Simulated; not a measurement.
Crystal: Al2Pd.

```
CELL_PARAMETERS angstrom
0.00000 2.94954 2.94954
2.94954 0.00000 2.94954
2.94954 2.94954 0.00000
ATOMIC_POSITIONS crystal
Pd 0.00000 0.00000 0.00000
Al 0.75000 0.75000 0.75000
Al 0.25000 0.25000 0.25000
```

The cell comes from a database or a generator and needn't be the stable form of this composition.

Below is the output of the program for this cell. Logs are shortened: lines on timing, memory, paths and dates and some standing lists are left out, and cuts for length are marked.

```text
Warning: RAYON_NUM_THREADS=2 ignored (pool sized by the plan → 2); use --threads N
Engine: dft, x86_64-unknown-linux-gnu
Pseudopotentials: kind: paw
Pseudopotential: Pd, paw, valence charge 18, recommended cutoff 420 eV (normal), Pd.paw
Pseudopotential: Al, paw, valence charge 3, recommended cutoff 420 eV (normal), Al.paw
Functional definition: SPW92
  exchange = slater_x
  correlation = pw_c
Crystal: 3 atoms, lattice volume = 51.321 Å³
Basis set: ecut = 420 eV, 965 PW (Γ)
Bands: 16, of which v1, the nominal top of the filled ones, is band 12 counted from 1 (11 counted from 0)
Symmetry: 48 space group operations
Space group: Fm-3m (ITA 225), of the structure as read, at distance tolerance 3.7e-5 Å
k-points: 29 of 512
Non-local potential: Pd, projectors of the file, l = 0: 2, l = 1: 2, l = 2: 2, l = 3: 1
Non-local potential: Al, projectors of the file, l = 0: 2, l = 1: 2, l = 2: 1
PAW form: soft (Blöchl's): semilocal exchange-correlation on the pseudo side does not see the compensation charge
PAW frozen core: Pd, regenerated for the run's functional, and the local potential with it (the file was generated under x = pbe(κ = 0.804, μ = 0.2195149727645171), c = pbe(β = 0.06672455060314922))
PAW frozen core: Al, regenerated for the run's functional, and the local potential with it (the file was generated under x = pbe(κ = 0.804, μ = 0.2195149727645171), c = pbe(β = 0.06672455060314922))
PAW one-centre angular grid: Pd, 590 points (default); XC on 64 Gauss nodes
PAW one-centre angular grid: Al, 110 points (default); XC on 64 Gauss nodes
Initial density: superposition of atomic densities (neutral atoms: chi_scale 0, normalization atom), corrected by the library's trained network
Initial wavefunctions: pseudopotential atomic-orbital guess
Functional: x = slater, c = lda
SCF iter   1: F=—  HF=-7872.287482 eV  |F-HF|=—  |Δ(HF+E_count)|=         —  Δρ=4.95e-3  dr2=1.11e-2  ethr=1.77e-3  ⟨swp⟩=5.6  Hψ=2490  notcnv=0
preconditioner: auto → Kerker (q_TF=auto, 2.404 Å⁻¹)  [metal: Δε(μ)=0.129 eV  Ē_g=7.889 eV  σ=0.050 eV  W_gap=0.45  n_scr=14 (ndim 8)  ℏωp=20.7 eV  f_vac=0.001  D(μ)=1.52/eV (n_scr^D=14)]
SCF iter   2: F=—  HF=-7872.285768 eV  |F-HF|=—  |Δ(HF+E_count)|=   1.71e-3  Δρ=2.12e-3  dr2=1.45e-3  ethr=4.61e-5  ⟨swp⟩=2.5  Hψ=965  notcnv=0  defer=7
SCF iter   3: F=—  HF=-7872.285617 eV  |F-HF|=—  |Δ(HF+E_count)|=   1.51e-4  Δρ=1.19e-3  dr2=5.10e-4  ethr=6.04e-6  ⟨swp⟩=1.8  Hψ=574  notcnv=0  defer=7
[... 41 lines left out ...]
SCF converged after 5 iterations
Free energy (F): -7872.303692 eV
Harris-Foulkes:  -7872.303692 eV  (|F-HF|=3.64e-12)
Internal energy: -7872.292077 eV  (E = F + TS)
E sigma→0 (E₀):  -7872.297885 eV
Entropy (-TS):   -0.011616 eV (-3.872 meV/atom)
Fermi energy:    10.699806 eV
--- Per-component energies (eV) ---
  E_band       = -287.446897
  E_kinetic    = 563.569863
  E_local      = -3019.296453  (includes V_loc(G=0)·N_el)
  E_nonlocal   = 241.777834
  E_hartree    = 1269.720077
  E_xc         = -248.731159
  E_vxc        = -273.039121  (∫ρ·V_xc dr)
  E_paw        = -4508.981330  (= ΣΔE_a)
  E_vpaw       = -339.899509  (= ΣTr[D̂ρ^β])
  E_aug_tail   = 0.000182  (compensation charges beyond the density's cutoff)
  E_ewald      = -2171.143257
  E_core_change = 0.792167  (= ΣΔE_core)
  E_smearing   = -0.011616  (= −TS)
  E_closure    = -0.000000  (closes the sum)
  Σ components = -7872.303692   (vs F -7872.303692, Δ=0.00e0)
--- Forces (eV/Å), atoms counted from 1 ---
  atom   1  Pd     0.00000000    -0.00000000    -0.00000000
  atom   2  Al     0.00000000     0.00000000     0.00000000
  atom   3  Al    -0.00000000    -0.00000000    -0.00000000
  max |Σ_I F_I| component: 2.78e-17 eV/Å
--- Stress (GPa, compression-positive) ---
       -0.032369       0.000000       0.000000
        0.000000      -0.032369      -0.000000
        0.000000      -0.000000      -0.032369
  P = ⅓ Tr σ = -0.0324 GPa (-0.324 kbar)
--- Band table (eV; the first three rows and the last of 29) ---
  k-point 0: bands = ["-74.5732", "-40.3709", "-40.3709", "-40.3709", "0.9283", "5.6990", "5.6990", "5.6990", "6.8472", "6.8472", "13.9727", "14.7280", "14.7280", "14.7280", "15.3820", "15.3820"]
  k-point 1: bands = ["-74.5732", "-40.3713", "-40.3709", "-40.3709", "1.1404", "5.5906", "5.7596", "5.7596", "6.8298", "6.8298", "12.3304", "13.9509", "13.9509", "14.2983", "16.2561", "16.2561"]
  k-point 2: bands = ["-74.5731", "-40.3722", "-40.3711", "-40.3711", "1.7543", "5.3216", "5.8862", "5.8862", "6.8334", "6.8334", "9.9070", "13.0021", "13.0021", "14.6432", "15.7724", "15.7724"]
  k-point 28: bands = ["-74.5731", "-40.3728", "-40.3728", "-40.3719", "4.7976", "4.7976", "5.6418", "6.1393", "6.7456", "7.4987", "7.7675", "7.7675", "9.4971", "15.6303", "15.6303", "16.7857"]
--- Relaxed structure (3 steps of the walk, 3 accepted, 1 SCFs on fresh bases) ---
  F+E_penalty+E_count = -7872.30369229 eV   max|allowed force component| = 5.089e-17 eV/Å   (the final SCF, on the basis selected at the relaxed cell)
  cell:  # Å, volume = 49.7750 Å³
    - [-5.636755311390746e-34, 2.9196259619331655, 2.9196259619331655]
    - [2.9196259619331655, -1.2993198683883754e-33, 2.9196259619331655]
    - [2.9196259619331655, 2.9196259619331655, -1.0413666592230363e-33]
  atoms:
    - { symbol: Pd, position: [3.585047372834093e-35, -4.939713494742944e-35, -3.380997245684643e-35] }
    - { symbol: Al, position: [0.75, 0.75, 0.75] }
    - { symbol: Al, position: [0.25000000000000006, 0.25000000000000006, 0.25000000000000006] }
```

Q: Write the input and the command behind it.

A: Relaxation of cell and atoms with LDA, no spin polarisation. The files as run (others can give the same):

input.yaml
```yaml
crystal:
  lattice:
    - [0.0, 2.9495355677, 2.9495355677]
    - [2.9495355677, 0.0, 2.9495355677]
    - [2.9495355677, 2.9495355677, 0.0]
  atoms:
    - { symbol: Pd, position: [0.0, 0.0, 0.0] }
    - { symbol: Al, position: [0.75, 0.75, 0.75] }
    - { symbol: Al, position: [0.25, 0.25, 0.25] }
hamiltonian:
  xc: lda
  pseudopotentials: { kind: paw }
kpoints:
  mp_grid: { grid: [8, 8, 8] }
scf:
  occupations: { method: fermi_dirac, width: 0.05 }
output:
  forces: true
  stress: true
  eigenvalues: true
relax:
  f_tol: 0.01
  max_steps: 40
  cell: { stress_tol: 0.05 }
```

Potentials or basis: built-in PAW.
Launch:
```sh
$ dft run input.yaml --threads 2 --pin off --max-ram 5632MiB --backend cpu --events-out ev --progress --plain --runs-dir out
```

Caveat: the plane-wave basis is chosen anew once the cell has moved, so the energies of steps on either side of that aren't comparable; the PAW data sets come from PBE, with cores solved anew for the run's functional, which leaves a small shift of forces and pressure.

Run time: the LDA cell relaxation behind this (3 atoms in its input) took 5.4 s (wall time) on 2 threads of AMD EPYC 7R43 (Zen 3), with a peak memory of 0.36 GiB. The host was shared, so the time is rough. The program was a development build.
